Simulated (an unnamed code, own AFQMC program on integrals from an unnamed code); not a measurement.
# CuS (doublet): quantum Monte Carlo beside coupled cluster at distance Cu1–S2 = 6.964 Å, def2-SVP

Aim: compute CuS (doublet) with auxiliary-field quantum Monte Carlo on the same integrals as coupled cluster, and set the energies side by side.

Program: unnamed code, Gaussian basis, and an in-house AFQMC program on its integrals; all values are calculated. Level of theory: def2-SVP, frozen cores. These are calculated values, not measurements.

Plan: PBE (unrestricted); r2SCAN (unrestricted); PBE0 (unrestricted); B3LYP (unrestricted); wB97M-V (unrestricted); B2PLYP (unrestricted); CCSD(T) on ROHF; Phaseless AFQMC, CISD trial on ROHF; CCSD(T) on UHF; Phaseless AFQMC, CISD trial on UHF.

## Step 1: The system

The geometry derives from a PBE0/def2-TZVP stationary point (not a proven minimum). One bond is set to the value named and the two fragments are kept rigid.

2 atoms, charge 0, spin multiplicity 2.

Atoms are counted from 1 here; the program's logs count them from 0.

No contacts short enough for the rule that draws bonds.

## Step 2: PBE (unrestricted)

The input, in.yaml:

```yaml
crystal:
  periodic: [false, false, false]
  atoms:
    - {symbol: Cu, position_ang: [0.000000, 0.000000, 0.000000]}
    - {symbol: S, position_ang: [0.000000, 0.000000, 6.964000]}
basis:
  gaussian: {orbitals: def2-SVP}
magnetization: {spin_polarized: true, initial_magnetization: 1}
hamiltonian: {xc: {name: PBE}}
output: {orbitals: {seedname: orbitals}}
```

On the command line:

```sh
> dft run in.yaml --threads 1 --pin off --events-out ev --progress --plain --max-ram 1382MiB
```

Log (excerpt; [...] marks lines left out):

```text
Functional definition: PBE
  name "PBE"
  cite "Perdew, Burke & Ernzerhof, Phys. Rev. Lett. 77, 3865 (1996) doi:10.1103/PhysRevLett.77.3865"
  parent pbe
[...]
504 factors; integrals over basis functions are off by at most 1.1e-4 eV
[...]
mean field -55450.78204477 eV, -2037.7786542551 hartree, gradient 4.5e-6 eV, S^2 1.752599; 24 other end points of the search recorded, 0 dependent functions left out
reference -55450.78209565 eV, -2037.7786561251 hartree; 23, 22 occupied and 26, 27 virtual orbitals, 504 factors
Total energy: -55450.78209565 eV, -2037.7786561251 hartree
```

Run time: 24 s. Hardware: 1 thread of AMD EPYC 9R45 (Zen 5), shared host.

From the report: ⟨S²⟩ of the determinant 1.753 (pure doublet: 0.75). The determinant is far from a pure spin state, so its energy mixes those of several spin states (harmless only where they are near-degenerate, as at dissociation).

## Step 3: r2SCAN (unrestricted)

Changes to in.yaml since step 2:

```diff
@@ -8,3 +8,2 @@
 magnetization: {spin_polarized: true, initial_magnetization: 1}
-hamiltonian: {xc: {name: PBE}}
-output: {orbitals: {seedname: orbitals}}
+hamiltonian: {xc: {name: r2SCAN}}
```

Same command.

Log (excerpt; [...] marks lines left out):

```text
Functional definition: r2SCAN
  name "r2SCAN"
  cite "Furness, Kaplan, Ning, Perdew & Sun, J. Phys. Chem. Lett. 11, 8208 (2020) doi:10.1021/acs.jpclett.0c02405"
  cite "Furness, Kaplan, Ning, Perdew & Sun, J. Phys. Chem. Lett. 11, 9248 (2020) doi:10.1021/acs.jpclett.0c03077"
  parent r2scan
[...]
504 factors; integrals over basis functions are off by at most 1.1e-4 eV
[...]
mean field -55461.09334441 eV, -2038.1575875278 hartree, gradient 1.1e-6 eV, S^2 1.754182; 20 other end points of the search recorded, 0 dependent functions left out
reference -55461.09336816 eV, -2038.1575884007 hartree; 23, 22 occupied and 26, 27 virtual orbitals, 504 factors
Total energy: -55461.09336816 eV, -2038.1575884007 hartree
```

It took 75 s on 1 thread of AMD EPYC 9R45 (Zen 5), shared host.

From the report: ⟨S²⟩ of the determinant 1.754 (pure doublet: 0.75). The determinant is far from a pure spin state, so its energy mixes those of several spin states (harmless only where they are near-degenerate, as at dissociation).

## Step 4: PBE0 (unrestricted)

Changes to in.yaml since step 3:

```diff
@@ -8,2 +8,3 @@
 magnetization: {spin_polarized: true, initial_magnetization: 1}
-hamiltonian: {xc: {name: r2SCAN}}
+hamiltonian: {xc: {name: PBE0}}
+output: {orbitals: {seedname: orbitals}}
```

Launched as before.

Log (excerpt; [...] marks lines left out):

```text
Functional definition: PBE0
  name "PBE0"
  cite "Adamo & Barone, J. Chem. Phys. 110, 6158 (1999) doi:10.1063/1.478522"
  cite "Perdew, Burke & Ernzerhof, Phys. Rev. Lett. 77, 3865 (1996) doi:10.1103/PhysRevLett.77.3865"
  parent pbe
[...]
504 factors; integrals over basis functions are off by at most 1.1e-4 eV
[...]
mean field -55452.09470814 eV, -2037.8268937446 hartree, gradient 4.0e-6 eV, S^2 1.753295; 14 other end points of the search recorded, 0 dependent functions left out
reference -55452.09474392 eV, -2037.8268950594 hartree; 23, 22 occupied and 26, 27 virtual orbitals, 504 factors
Total energy: -55452.09474392 eV, -2037.8268950594 hartree
```

Wall time 11 s (1 thread of AMD EPYC 9R45 (Zen 5), shared host).

From the report: ⟨S²⟩ of the determinant 1.753 (pure doublet: 0.75). The determinant is far from a pure spin state, so its energy mixes those of several spin states (harmless only where they are near-degenerate, as at dissociation).

## Step 5: B3LYP (unrestricted)

Changes to in.yaml since step 4:

```diff
@@ -8,3 +8,2 @@
 magnetization: {spin_polarized: true, initial_magnetization: 1}
-hamiltonian: {xc: {name: PBE0}}
-output: {orbitals: {seedname: orbitals}}
+hamiltonian: {xc: {name: B3LYP}}
```

The command is unchanged.

Log (excerpt; [...] marks lines left out):

```text
Functional definition: B3LYP
  name "B3LYP"
  cite "Stephens, Devlin, Chabalowski & Frisch, J. Phys. Chem. 98, 11623 (1994) doi:10.1021/j100096a001"
  cite "Becke, Phys. Rev. A 38, 3098 (1988) doi:10.1103/PhysRevA.38.3098"
  cite "Lee, Yang & Parr, Phys. Rev. B 37, 785 (1988) doi:10.1103/PhysRevB.37.785"
  cite "Vosko, Wilk & Nusair, Can. J. Phys. 58, 1200 (1980) doi:10.1139/p80-159"
[...]
504 factors; integrals over basis functions are off by at most 1.1e-4 eV
[...]
mean field -55464.34226297 eV, -2038.2769830827 hartree, gradient 4.5e-6 eV, S^2 1.737038; 16 other end points of the search recorded, 0 dependent functions left out
reference -55464.34250229 eV, -2038.2769918776 hartree; 23, 22 occupied and 26, 27 virtual orbitals, 504 factors
Total energy: -55464.34250229 eV, -2038.2769918776 hartree
```

Wall time 11 s (1 thread of AMD EPYC 9R45 (Zen 5), shared host).

From the report: ⟨S²⟩ of the determinant 1.737 (pure doublet: 0.75). The determinant is far from a pure spin state, so its energy mixes those of several spin states (harmless only where they are near-degenerate, as at dissociation).

## Step 6: wB97M-V (unrestricted)

Changes to in.yaml since step 5:

```diff
@@ -8,2 +8,3 @@
 magnetization: {spin_polarized: true, initial_magnetization: 1}
-hamiltonian: {xc: {name: B3LYP}}
+hamiltonian: {xc: {name: wB97M-V}}
+output: {orbitals: {seedname: orbitals}}
```

The command is unchanged.

Log (excerpt; [...] marks lines left out):

```text
Functional definition: wB97M-V
  name "wB97M-V"
  cite "Mardirossian & Head-Gordon, J. Chem. Phys. 144, 214110 (2016) doi:10.1063/1.4952647"
  cite "Becke, J. Chem. Phys. 107, 8554 (1997) doi:10.1063/1.475007"
  cite "Vydrov & Van Voorhis, J. Chem. Phys. 133, 244103 (2010) doi:10.1063/1.3521275"
  # Of w^i u^j: cxij and so on, Table III.
[...]
  gx(w, u) = 1 - cx + cx01*u + cx10*w
  gss(w, u) = css00 + css04*u^4 + css10*w + css20*w^2 + css43*w^4*u^3
  gos(w, u) = cos00 + cos10*w + (cos20 + cos21*u)*w^2 + (cos60 + cos61*u)*w^6
[...]
      + integral(e_c_pw_mod_opposite_spin*gos(b97_w_opposite, b97_u_opposite)) + vv10(b, c)
504 factors; integrals over basis functions are off by at most 1.1e-4 eV
106 factors; integrals over basis functions are off by at most 1.3e-4 eV
[...]
mean field -55459.35127216 eV, -2038.0935675534 hartree, gradient 2.4e-6 eV, S^2 1.751604; 17 other end points of the search recorded, 0 dependent functions left out
reference -55459.35131901 eV, -2038.0935692751 hartree; 23, 22 occupied and 26, 27 virtual orbitals, 504 factors
Total energy: -55459.35131901 eV, -2038.0935692751 hartree
```

Wall time 80 s (1 thread of AMD EPYC 9R45 (Zen 5), shared host); peak memory 0.29 GiB.

From the report: ⟨S²⟩ of the determinant 1.752 (pure doublet: 0.75). The determinant is far from a pure spin state, so its energy mixes those of several spin states (harmless only where they are near-degenerate, as at dissociation).

## Step 7: B2PLYP (unrestricted)

Changes to in.yaml since step 6:

```diff
@@ -8,3 +8,3 @@
 magnetization: {spin_polarized: true, initial_magnetization: 1}
-hamiltonian: {xc: {name: wB97M-V}}
-output: {orbitals: {seedname: orbitals}}
+hamiltonian: {xc: {name: B2PLYP}}
+correlation: {electrons: outside_noble_gas}
```

Same command.

Log (excerpt; [...] marks lines left out):

```text
Functional definition: B2PLYP
  name "B2PLYP"
  cite "Grimme, J. Chem. Phys. 124, 034108 (2006) doi:10.1063/1.2148954"
  cite "Becke, Phys. Rev. A 38, 3098 (1988) doi:10.1103/PhysRevA.38.3098"
  cite "Lee, Yang & Parr, Phys. Rev. B 37, 785 (1988) doi:10.1103/PhysRevB.37.785"
[...]
504 factors; integrals over basis functions are off by at most 1.1e-4 eV
[...]
mean field -55446.57482164 eV, -2037.6240416569 hartree, gradient 1.2e-10 eV, S^2 1.753724; 10 other end points of the search recorded, 0 dependent functions left out
14 core orbitals not correlated: weight in the atoms' cores, before any rotation towards them, 1.000 or more for the frozen orbitals, at most 0.000 for the correlated occupied ones
reference -55446.57497009 eV, -2037.6240471125 hartree; 9, 8 occupied and 26, 27 virtual orbitals, 504 factors
second order -11.90167665 eV of doubles, -0.00000000 eV of singles
Total energy: -55449.78842279 eV, -2037.7421393209 hartree
```

Run time: 8.5 s. Hardware: 1 thread of AMD EPYC 9R45 (Zen 5), shared host.

From the report: ⟨S²⟩ of the determinant 1.754 (pure doublet: 0.75). The determinant is far from a pure spin state, so its energy mixes those of several spin states (harmless only where they are near-degenerate, as at dissociation).

## Step 8: CCSD(T) on ROHF

The input, in.yaml:

```yaml
crystal:
  periodic: [false, false, false]
  atoms:
    - {symbol: Cu, position_ang: [0.000000, 0.000000, 0.000000]}
    - {symbol: S, position_ang: [0.000000, 0.000000, 6.964000]}
basis:
  gaussian: {orbitals: def2-SVP}
magnetization: {spin_polarized: false, initial_magnetization: 1}
correlation: {method: ccsd_t, electrons: outside_noble_gas, hamiltonian_folder: ham}
```

Launched as before.

Log (excerpt; [...] marks lines left out):

```text
Functional definition: HF
  name "HF"
  cite "Fock, Z. Phys. 61, 126 (1930) doi:10.1007/BF01340294"
  parent pbe
[...]
504 factors; integrals over basis functions are off by at most 1.1e-4 eV
[...]
mean field -55401.57621232 eV, -2035.9703732657 hartree, gradient 6.5e-7 eV, S^2 0.750000; 18 other end points of the search recorded, 0 dependent functions left out
[...]
determinant -55401.57621232 eV, -2035.9703732657 hartree, with singles and doubles -55411.88380526 eV, -2036.3491703195 hartree
determinant -55401.57587511 eV, -2035.9703608732 hartree, with singles and doubles -55411.88317641 eV, -2036.3491472097 hartree
determinant -55401.25703729 eV, -2035.9586437995 hartree, with singles and doubles -55410.49152376 eV, -2036.2980049180 hartree
determinant -55401.25650377 eV, -2035.9586241933 hartree, with singles and doubles -55410.49074632 eV, -2036.2979763477 hartree
[...]
determinant -55399.38958728 eV, -2035.8900162778 hartree, with singles and doubles -55412.02365798 eV, -2036.3543098122 hartree
determinant -55399.38958728 eV, -2035.8900162778 hartree, with singles and doubles -55413.45665370 eV, -2036.4069714336 hartree
unrestricted determinant -55403.87897550 eV, -2036.0549982515 hartree, S^2 1.7569
14 core orbitals not correlated: weight in the atoms' cores, before any rotation towards them, 1.000 or more for the frozen orbitals, at most 0.000 for the correlated occupied ones
reference -55400.36827668 eV, -2035.9259824496 hartree; 9, 8 occupied and 26, 27 virtual orbitals, 504 factors
second order -12.21862889 eV of doubles, -0.08713450 eV of singles
cycle   1  -13.10427360 eV  change    1.3e-6 eV  update   1.7e-6
cycle   2  -13.10427411 eV  change   -5.1e-7 eV  update   1.5e-6
perturbative correction -0.49135820 eV, -0.0180570807 hartree
WARN: these amplitudes may be one of several solutions (largest doubles amplitude 0.11, level shift 6.47 eV)
Total energy: -55413.96390898 eV, -2036.4256127213 hartree
```

Wall time 14 s (1 thread of AMD EPYC 9R45 (Zen 5), shared host).

From the report: correlation -13.5956 eV; T1 0.314; largest double amplitude 0.11. The report flags that the cluster equations may have other roots.

This run also writes the integrals to the folder ham.

[end of part 1 of 2]
